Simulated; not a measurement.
# Mn⁺ in [Ar] 3d5 4s1: an all-electron calculation

Aim: the levels, the sizes of the orbitals and the parts of the energy of the manganese ion Mn+.

The numbers are computed with a radial shooting solver on a logarithmic mesh, Libxc functionals (non-relativistic Kohn-Sham, Tao-Mo meta-GGA, spin-polarised, spherical densities, point nucleus; open shells are filled with parallel spins first), except any that are marked as measured or tabulated.

### Step 1. The system

```
element       : manganese (Z = 25)
charge        : +1
electrons     : 24
configuration : [Ar] 3d5 4s1
```

Outer shells as boxes (Hund's rule):

Mn⁺
```
[Ar] core
3d [↑ ][↑ ][↑ ][↑ ][↑ ]
4s [↑ ]
```

### Step 2. The run

Settings of this run:

```text
Z 25
configuration [Ar] 3d5 4s1
relativity non-relativistic
functional tm,tm
spin polarised
nucleus point
```

On the command line:

```sh
> python run_ks.py task.json out
```

The same process makes all the runs of this session.

What does the calculation give?

As calculated:

```
                        quantity                   value
                    total energy     -1150.44928 hartree
exchange-correlation share of it                  4.49 %
                            −T/E                  0.9993
          highest occupied level       4s up, -12.406 eV
    most extended occupied level  4s up, <r> = 2.78 bohr
 radius at density 0.001 e/bohr³               3.91 bohr
    maxima of the radial density                       3
         ionisation energy, NIST        15.640 (exp.) eV
```

What this shows: The radial density shows 3 maxima for 4 occupied principal shells; where shells overlap, one shows as a shoulder or not at all. −T/E = 0.9993, near the virial value of 1. The top level binds by 12.406 eV, 79 % of the NIST ionisation energy of 15.640 eV; the potential of a semilocal functional falls off too fast, so its top eigenvalue is too shallow. Open shells are spherical and high-spin; term and fine-structure splittings are not resolved.

**Sources of the measured values.**

NIST reports: ionisation energy of Mn⁺ 15.64 eV.

Run time: the run behind this needed 0.26 s of wall time on one thread of Intel Xeon Platinum 8259CL. The host was shared, so the time is rough.
